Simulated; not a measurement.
# Bh³⁺ in [Rn] 5f14 6d4: an all-electron calculation

Wanted: eigenvalues, radial structure and energy terms of the bohrium ion Bh3+.

Program: a radial shooting solver on a logarithmic mesh, Libxc functionals. Level of theory: scalar-relativistic Kohn-Sham, BLYP, spin-unpolarised, spherical densities, point nucleus. These are calculated values, not measurements, unless marked.

## 1. The system

| Quantity | Value |
| --- | --- |
| element | bohrium (Z = 107) |
| charge | +3 |
| electrons | 104 |
| configuration | [Rn] 5f14 6d4 |

The outer shells:

Bh³⁺
```
[Rn] core
5f [↑↓][↑↓][↑↓][↑↓][↑↓][↑↓][↑↓]
6d [↑ ][↑ ][↑ ][↑ ][  ]
```

In the logs a row gives level, spin channel, occupation and eigenvalue; Etot, Ekin, Encl (electron-nucleus), Eh (Hartree) and Exc are energies, all in hartree; err is the last residual, it the number of iterations.

## 2. The calculation

The run's settings:

```text
Z 107
configuration [Rn] 5f14 6d4 7s0 7p0 6f0 7d0
relativity scalar-relativistic
functional b88,lyp
spin unpolarised
nucleus point
c 137.035999084
```

On the command line:

```console
python run_ks.py task.json out
```

This one command runs every case of the session in turn.

The program printed:

```text
1s      1   2.0000       -6278.14064593
2s      1   2.0000       -1250.84964564
2p      1   6.0000        -964.20851645
3s      1   2.0000        -331.30703679
3p      1   6.0000        -254.41612139
3d      1  10.0000        -204.19325488
4s      1   2.0000         -92.69076521
4p      1   6.0000         -67.81891829
4d      1  10.0000         -48.68563658
4f      1  14.0000         -30.23959174
5s      1   2.0000         -23.53726965
5p      1   6.0000         -15.39878371
5d      1  10.0000          -8.60389197
5f      1  14.0000          -2.37930667
6s      1   2.0000          -4.66580455
6p      1   6.0000          -2.64791463
6d      1   4.0000          -1.13129733
7s      1   0.0000          -1.15319388
7p      1   0.0000          -0.76910088
6f      1   0.0000          -0.38564044
7d      1   0.0000          -0.44733074
Etot -41568.77584920444
Ekin 53657.74325925949
Encl -109495.00488444703
Eh 14895.58276055311
Exc -627.0969845700083
err 1.7024285454042233e-08
it 15
```

Residual by iteration: 3.2e+01, 1.6e+01, 2.1e+00, 9.3e-01, 1.9e-01, 3.7e-02, 1.9e-02, 1.3e-03, 1.7e-04, 5.4e-05, 7.8e-06, 4.4e-07, 1.0e-07, 1.7e-08, 1.7e-08.

## 3. Orbitals and density

Sizes of the orbitals, from the radial functions (bohr):

```csv
level,occupation,energy (eV),<r>,outermost maximum (interpolated),90 % within,nodes
1s,2,-170837,0.01062,0.00588,0.0201,0
2s,2,-34037,0.04463,0.0373,0.0704,1
2p,6,-26237,0.04412,0.0339,0.0725,0
3s,2,-9015.3,0.1161,0.107,0.171,2
3p,6,-6923.0,0.1247,0.115,0.187,1
3d,10,-5556.4,0.1146,0.0947,0.177,0
4s,2,-2522.2,0.2482,0.238,0.355,3
4p,6,-1845.4,0.2758,0.263,0.397,2
4d,10,-1324.8,0.2847,0.266,0.419,1
4f,14,-822.86,0.2720,0.225,0.415,0
5s,2,-640.48,0.4951,0.478,0.696,4
5p,6,-419.02,0.5696,0.543,0.807,3
5d,10,-234.12,0.6490,0.600,0.938,2
6s,2,-126.96,1.047,0.971,1.48,5
6p,6,-72.053,1.320,1.19,1.89,4
5f,14,-64.744,0.8288,0.686,1.27,1
7s,0,-31.380,2.479,2.25,3.51,6
6d,4,-30.784,1.910,1.60,2.84,3
7p,0,-20.928,3.233,2.96,4.57,5
```

The radial density on a logarithmic grid:

```csv
r (bohr),4πr²ρ (e/bohr)
0.000644,33.36
0.00103,55.06
0.00166,86.20
0.00268,124.7
0.00429,156.9
0.00688,163.3
0.0111,143.2
0.0178,153.5
0.0288,214.3
0.0462,194.4
0.0740,192.0
0.120,194.3
0.192,154.7
0.310,115.9
0.497,65.40
0.797,41.18
1.29,15.57
2.06,3.534
3.31,0.3411
```

Electron localisation function: r (bohr), ELF and a bar.

```
 0.000468  1.00 ##############################
 0.000750  1.00 ##############################
  0.00121  1.00 ##############################
  0.00194  1.00 ##############################
  0.00314  1.00 ##############################
  0.00504  0.98 #############################
  0.00807  0.81 ########################
   0.0130  0.36 ###########
   0.0209  0.51 ###############
   0.0335  0.75 #######################
   0.0542  0.38 ###########
   0.0869  0.64 ###################
    0.140  0.41 ############
    0.225  0.66 ####################
    0.361  0.35 ##########
    0.583  0.65 ###################
    0.935  0.46 ##############
     1.50  0.51 ###############
     2.42  0.15 #####
     3.88  0.01
```

Slater integrals of the outer shells (eV):

```csv
integral,shells,value
F0,"6d, 6d",12.860
F2,"6d, 6d",6.894
F4,"6d, 6d",4.618
F0,"6d, 5f",16.025
F2,"6d, 5f",4.781
F4,"6d, 5f",2.393
G1,"6d, 5f",1.865
G3,"6d, 5f",1.588
G5,"6d, 5f",1.254
F0,"6d, 6p",14.821
```

X-ray form factor f at sin θ/λ (1/Å): 0.05: 103.05, 0.15: 96.44, 0.25: 86.91, 0.4: 73.14, 0.6: 59.15, 1: 42.23, 1.5: 30.78.

## 4. What came out

```
                        quantity                value
                    total energy  -41568.7758 hartree
exchange-correlation share of it               1.51 %
                            −T/E               1.2908
          highest occupied level       6d, -30.784 eV
    most extended occupied level  6d, <r> = 1.91 bohr
 radius at density 0.001 e/bohr³            3.67 bohr
    maxima of the radial density                    5
         ionisation energy, NIST  37.3 (semi-emp.) eV
```

**Reading.** The radial density shows 5 maxima for 6 occupied principal shells; where shells overlap, one shows as a shoulder or not at all. Relativity lifts −T/E to 1.291. Minus the highest eigenvalue, 30.784 eV, is 83 % of the tabulated ionisation energy (37.3 eV); the potential of a semilocal functional falls off too fast, so its top eigenvalue is too shallow. Spin polarisation and multiplet splitting are left out. Spin-orbit splitting is averaged out at the scalar-relativistic level.

The run behind this took 0.22 s of wall time on one thread (processor not recorded).
